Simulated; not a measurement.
# Ionisation energy and size from N to Bi

Aim: how ionisation energy and size change along these elements, and how far this level of theory lands from NIST. Each species and its ion are run in their NIST ground configurations.

The numbers are computed with a radial shooting solver on a logarithmic mesh, Libxc functionals (scalar-relativistic Kohn-Sham, r2SCAN, spin-polarised, spherical densities, finite nucleus; open shells are filled with parallel spins first), except any that are marked as measured or tabulated.

1 further run of the same task is left out (set aside as unsound or not needed).

## Step 1: The system

| Property | Result |
| --- | --- |
| species | N, P, As, Sb, Bi |
| runs | 10, each species and its next ion |

## Step 2: N, [He] 2s2 2p3

Input:

```text
Z 7
configuration [He] 2s2 2p3
relativity scalar-relativistic
functional r2scan,r2scan
spin polarised
nucleus finite rms 2.5582 fm
c 137.035999084
```

Command:

```sh
> python run_ks.py task.json out
```

All runs below come from this command, one after another.

## Step 3: N⁺, [He] 2s2 2p2

Changes since step 2:

```diff
@@ -1,3 +1,3 @@
 Z 7
-configuration [He] 2s2 2p3
+configuration [He] 2s2 2p2
 relativity scalar-relativistic
```

## Step 4: P, [Ne] 3s2 3p3

Input:

```text
Z 15
configuration [Ne] 3s2 3p3
relativity scalar-relativistic
functional r2scan,r2scan
spin polarised
nucleus finite rms 3.1889 fm
c 137.035999084
```

## Step 5: P⁺, [Ne] 3s2 3p2

Changes since step 4:

```diff
@@ -1,3 +1,3 @@
 Z 15
-configuration [Ne] 3s2 3p3
+configuration [Ne] 3s2 3p2
 relativity scalar-relativistic
```

## Step 6: As, [Ar] 3d10 4s2 4p3

Input:

```text
Z 33
configuration [Ar] 3d10 4s2 4p3
relativity scalar-relativistic
functional r2scan,r2scan
spin polarised
nucleus finite rms 4.0968 fm
c 137.035999084
```

## Step 7: As⁺, [Ar] 3d10 4s2 4p2

Changes since step 6:

```diff
@@ -1,3 +1,3 @@
 Z 33
-configuration [Ar] 3d10 4s2 4p3
+configuration [Ar] 3d10 4s2 4p2
 relativity scalar-relativistic
```

## Step 8: Sb, [Kr] 4d10 5s2 5p3

Input:

```text
Z 51
configuration [Kr] 4d10 5s2 5p3
relativity scalar-relativistic
functional r2scan,r2scan
spin polarised
nucleus finite rms 4.6802 fm
c 137.035999084
```

## Step 9: Sb⁺, [Kr] 4d10 5s2 5p2

Changes since step 8:

```diff
@@ -1,3 +1,3 @@
 Z 51
-configuration [Kr] 4d10 5s2 5p3
+configuration [Kr] 4d10 5s2 5p2
 relativity scalar-relativistic
```

## Step 10: Bi, [Hg] 6p3

Input:

```text
Z 83
configuration [Hg] 6p3
relativity scalar-relativistic
functional r2scan,r2scan
spin polarised
nucleus finite rms 5.5211 fm
c 137.035999084
```

## Step 11: Bi⁺, [Hg] 6p2

Changes since step 10:

```diff
@@ -1,3 +1,3 @@
 Z 83
-configuration [Hg] 6p3
+configuration [Hg] 6p2
 relativity scalar-relativistic
```

Q: Predict the outcome of this session. Wanted: for each run, species; configuration; Δ-SCF; NIST; −ε(HOMO); its level; widest level; its <r>.

The runs gave:

| species | configuration | Δ-SCF (eV) | NIST (eV) | −ε(HOMO) (eV) | its level | widest level | its <r> (bohr) |
| --- | --- | --- | --- | --- | --- | --- | --- |
| N | [He] 2s2 2p3 | 15.470 | 14.534 (exp.) | 8.890 | 2p | 2p | 1.41 |
| P | [Ne] 3s2 3p3 | 10.903 | 10.487 (exp.) | 6.684 | 3p | 3p | 2.31 |
| As | [Ar] 3d10 4s2 4p3 | 10.282 | 9.789 (exp.) | 6.310 | 4p | 4p | 2.49 |
| Sb | [Kr] 4d10 5s2 5p3 | 9.315 | 8.608 (exp.) | 5.827 | 5p | 5p | 2.85 |
| Bi | [Hg] 6p3 | 8.881 | 7.286 (exp.) | 5.539 | 6p | 6p | 2.98 |

What this shows: Reference values: NIST Atomic Spectra Database (exp. measured, semi-emp. semi-empirical, theory a theoretical value adopted there). By these runs, which need not match the measured order, N holds its electron most tightly (15.470 eV) and Bi least (8.881 eV); the widest outer orbital is the 6p of Bi. The Δ-SCF values miss the measured or semi-empirical entries by +9.1 % in the signed mean; the largest miss is +21.9 % (Bi). Open shells are spherical and high-spin; term and fine-structure splittings are not resolved. Spin-orbit splitting is averaged out at the scalar-relativistic level.

**Sources of the measured values.**

From NIST Atomic Spectra Database: ionisation energy of N 14.5341 eV; ionisation energy of P 10.4867 eV; ionisation energy of As 9.78855 eV; ionisation energy of Sb 8.60839 eV; ionisation energy of Bi 7.28552 eV.

Cost: 10 timed runs behind this took 0.14 to 0.33 s of wall time each (median 0.23 s), on one thread (processor not recorded).
